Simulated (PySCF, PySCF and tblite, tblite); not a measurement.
# BrCH2CH2CH2F (C₃H₆BrF): conformers and averaged spectra, part 2 of 2

PySCF and tblite. Atoms count from 0. Earlier steps stand in the parts before.

## (11) Shieldings, conformer 4: CAM-B3LYP/pcSseg-1

Job settings and geometry (Å):

```
{"job": {"xc": "CAM-B3LYP", "basis": "pcSseg-1", "kind": "nmr", "pop": false}, "charge": 0, "multiplicity": 1}
F     -2.497417    -0.893428    -0.035042
C     -1.531476    -0.131510    -0.636385
C     -0.172415    -0.467500    -0.055727
C      0.925136     0.355908    -0.692270
Br     2.670681    -0.067733     0.044652
H     -1.774725     0.934591    -0.478790
H     -1.554968    -0.327284    -1.723414
H     -0.193914    -0.292786     1.031387
H      0.025835    -1.540526    -0.204279
H      1.002994     0.176077    -1.773301
H      0.782267     1.432872    -0.528802
```

Standard output:

```text
coarse grid: 43008 points
cycle   1  E = -2791.6093393609  dE = -7.435e-01  |g| = 8.497e-01  |ddm| = 2.806e+00
cycle   2  E = -2791.6045603650  dE =  4.779e-03  |g| = 6.935e-01  |ddm| = 7.957e-01
cycle   3  E = -2791.6632127432  dE = -5.865e-02  |g| = 1.802e-01  |ddm| = 4.980e-01
cycle   4  E = -2791.6676465542  dE = -4.434e-03  |g| = 3.081e-02  |ddm| = 1.001e-01
cycle   5  E = -2791.6677354819  dE = -8.893e-05  |g| = 5.093e-03  |ddm| = 2.157e-02
cycle   6  E = -2791.6677406881  dE = -5.206e-06  |g| = 1.249e-03  |ddm| = 6.590e-03
final grid: 90536 points
cycle   7  E = -2791.6677641171  dE = -1.904e-07  |g| = 1.165e-03  |ddm| = 2.827e-03
cycle   8  E = -2791.6677641182  dE = -1.115e-09  |g| = 1.228e-03  |ddm| = 1.852e-03
cycle   9  E = -2791.6677644208  dE = -3.026e-07  |g| = 1.046e-04  |ddm| = 9.257e-04
cycle  10  E = -2791.6677644228  dE = -2.035e-09  |g| = 2.802e-05  |ddm| = 8.319e-05
cycle  11  E = -2791.6677644230  dE = -2.055e-10  |g| = 6.726e-06  |ddm| = 5.076e-05
converged SCF energy = -2791.6677644230

GIAO shielding tensors (ppm)
atom      isotropic    diamagn.    paramagn.     s11        s22        s33       span
  0 F      419.836     470.381     -50.545    388.406    408.457    462.644     74.238
  1 C       98.743     241.339    -142.596     60.379     78.345    157.506     97.128
  2 C      143.596     246.606    -103.010    113.809    144.213    172.768     58.960
  3 C      147.994     245.177     -97.183    120.756    150.389    172.839     52.083
  4 Br    2282.432    3121.489    -839.058   1778.909   2029.852   3038.533   1259.623
  5 H       27.092      28.503      -1.411     22.683     28.960     29.635      6.952
  6 H       27.089      28.042      -0.953     22.683     28.950     29.635      6.952
  7 H       29.237      30.085      -0.848     24.756     30.074     32.879      8.124
  8 H       29.236      29.550      -0.315     24.754     30.076     32.877      8.123
  9 H       28.511      28.767      -0.256     21.430     28.546     35.559     14.129
 10 H       28.512      29.204      -0.693     21.432     28.543     35.560     14.128
```

It took 14 s on 1 thread of Arm Neoverse V2, shared host; peak memory 0.87 GiB.

This run: HOMO -9.35 eV, LUMO 0.98 eV; dipole 1.86 D.

## (12) Boltzmann average: properties at CAM-B3LYP/pcSseg-1

Job settings and geometry (Å):

```
{"job": {"study": "conf", "smiles": "FCCCBr", "search": {"seed": 6390, "n_embed": 90, "ff_keep": 18, "window": 3.0, "nmax": 6, "temps": [150, 200, 250, 298.15, 400], "t_ref": 298.15, "order": 0.0005, "geom": true}, "level": {"nmr": {"xc": "CAM-B3LYP", "basis": "pcSseg-1"}}, "kind": "conf"}, "charge": 0, "multiplicity": 1}
F      0.838340     1.851940     0.982906
C      0.985976     0.511102     0.713820
C     -0.011091     0.091813    -0.340302
C     -1.450372     0.354029     0.044795
Br    -2.041828    -0.771352     1.523332
H      0.826836    -0.051539     1.649261
H      2.017653     0.334506     0.366383
H      0.192823     0.658613    -1.265728
H      0.136712    -0.974243    -0.576368
H     -1.585923     1.390010     0.379249
H     -2.139125     0.144600    -0.782176
```

Standard output:

```text
conformer  sym    E(xTB)   E(DFT)   G(298.15 K)  weight  dipole/D
    1     C1      0.000    0.000    0.000   0.7634    2.187
    2     C1      0.276    1.111    0.929   0.1591    2.103
    3     C1      0.441    1.583    1.410   0.0707    1.905
    4     Cs      1.404    2.756    2.792   0.0069    1.860

mean shielding (ppm) by class
class atoms           150 K      200 K      250 K   298.15 K      400 K
  0 F  0            430.827    430.478    430.061    429.664     428.95
  1 C  1             102.09    101.841    101.545    101.267    100.785
  2 C  2            145.468    145.365    145.259    145.171    145.037
  3 C  3            144.484    144.483     144.49    144.505    144.553
  4 Br 4           2369.111   2365.522   2361.345   2357.456   2350.666
  5 H  5,6           26.666     26.678     26.693     26.706      26.73
  6 H  7,8           29.605     29.595     29.582      29.57     29.546
  7 H  9,10          27.851     27.864     27.881     27.898     27.929
```

The search (ETKDG and KDG, MMFF94s, GFN2-xTB) embedded 90 structures, kept 5 distinct ones after the force field and 5 after xTB; 4 were carried on (window 3.0 kcal/mol at the search's own energies). Energies: CAM-B3LYP/pcSseg-1 with D3(BJ).

The conformers at 298 K:

| no. | group | mirror pair | ΔE xTB | ΔE DFT | ΔG | weight (%) | μ (D) | F0–C1–C2–C3 (°) | C1–C2–C3–Br4 (°) | A, B, C (GHz) |
| --- | --- | --- | --- | --- | --- | --- | --- | --- | --- | --- |
| 1 | C1 | yes | 0.00 | 0.00 | 0.00 | 76.3 | 2.19 | -58 | -68 | 7.08, 1.38, 1.30 |
| 2 | C1 | yes | 0.28 | 1.11 | 0.93 | 15.9 | 2.10 | -60 | 179 | 13.20, 1.00, 0.97 |
| 3 | C1 | yes | 0.44 | 1.58 | 1.41 | 7.1 | 1.91 | -175 | -64 | 8.91, 1.16, 1.07 |
| 4 | Cs | no | 1.40 | 2.76 | 2.79 | 0.7 | 1.86 | -180 | -180 | 17.94, 0.88, 0.85 |

Energies in kcal/mol. ΔG holds xTB vibrations and rotation, symmetry numbers and mirror pairs.

Weights (%) by temperature:

```csv
no.,150 K,200 K,250 K,298 K,400 K
1,96.2,90.1,83.0,76.3,64.8
2,3.2,7.5,12.0,15.9,21.7
3,0.7,2.3,4.6,7.1,11.6
4,0.0,0.1,0.3,0.7,1.9
```

Other ways of weighting, at the same temperature:

```
                                  scheme    1   2   3   4  mean μ (D)
                         DFT free energy   76  16   7   1        2.15
            DFT energy, symmetry counted   81  12   6   0        2.16
                        DFT energy alone   81  12   6   1        2.16
            xTB energy, symmetry counted   47  29  22   2        2.09
                         xTB free energy   39  33  25   3        2.08
                   lowest conformer only  100   0   0   0        2.19
                           equal weights   25  25  25  25        2.01
conformers found from three starts alone   83  17   0   0        2.17
```

Shifts against references run at the same level (1H TMS 31.33, 19F CFCl3 189.1, 79Br HBr 2564, 13C TMS 182.4 ppm of shielding), by class of atoms, at 298 K:

| atoms | environment | no. 1 | no. 2 | no. 3 | average | measured |
| --- | --- | --- | --- | --- | --- | --- |
| C1 | sp3 CH2 bonded to F | 80.2 | 84.1 | 84.8 | 81.2 | – |
| C3 | sp3 CH2 bonded to Br | 38.0 | 38.2 | 37.5 | 37.9 | – |
| C2 | sp3 CH2 | 36.9 | 39.7 | 35.8 | 37.3 | – |
| H5, H6 | hydrogen on an sp3 CH2 bonded to F | 4.67 | 4.42 | 4.58 | 4.62 | – |
| H9, H10 | hydrogen on an sp3 CH2 bonded to Br | 3.48 | 3.28 | 3.23 | 3.43 | – |
| H7, H8 | hydrogen on an sp3 CH2 | 1.72 | 1.84 | 1.99 | 1.76 | – |
| F0 | fluorine on an sp3 carbon | -242.0 | -236.0 | -236.8 | -240.6 | -228.8 |
| Br4 | bromine bonded to C | 193 | 258 | 235 | 207 | – |

Measured: G. Saielli, R. Bini, A. Bagno, Computational 19F NMR. 2. Organic compounds, RSC Adv. 2014, ESI (exp. from Berger-Braun-Kalinowski 1994 and Everett 1995).

Effective distances for nuclear Overhauser effects, ⟨r⁻⁶⟩^(−1/6) over all pairs of two classes (Å): H5···H7 2.58; H7···H9 2.60; H5···H9 3.38.

## (13) Summary of results

The summary covers parts 1 to 2.

| quantity | value |
| --- | --- |
| conformers | 4; the first in weight is no. 1 (C1), 76 % at 298 K |
| root-mean-square dipole | 2.15 D |
| averaged 13C shifts (CAM-B3LYP/pcSseg-1) | 81.2, 37.9, 37.3 ppm |
| averaged 1H shifts (CAM-B3LYP/pcSseg-1) | 4.62, 3.43, 1.76 ppm |
| averaged 19F shifts (CAM-B3LYP/pcSseg-1) | -240.6 ppm |

In words: Conformer 1 leads with 76 % at 298 K, and its share goes from 96 % at 150 K to 65 % at 400 K. Among conformers over 5 %, C1 differs by 4.6 ppm, while the average moves by 1.3 ppm from 150 to 400 K. Against 1 measured 19F shift the average misses by 11.8 ppm, the leading conformer alone by 13.2 ppm. Vibration and solvent are missing from the shifts, so part of that gap is not the functional's. Spin-orbit coupling is left out, which matters at and beside the heavy atoms.
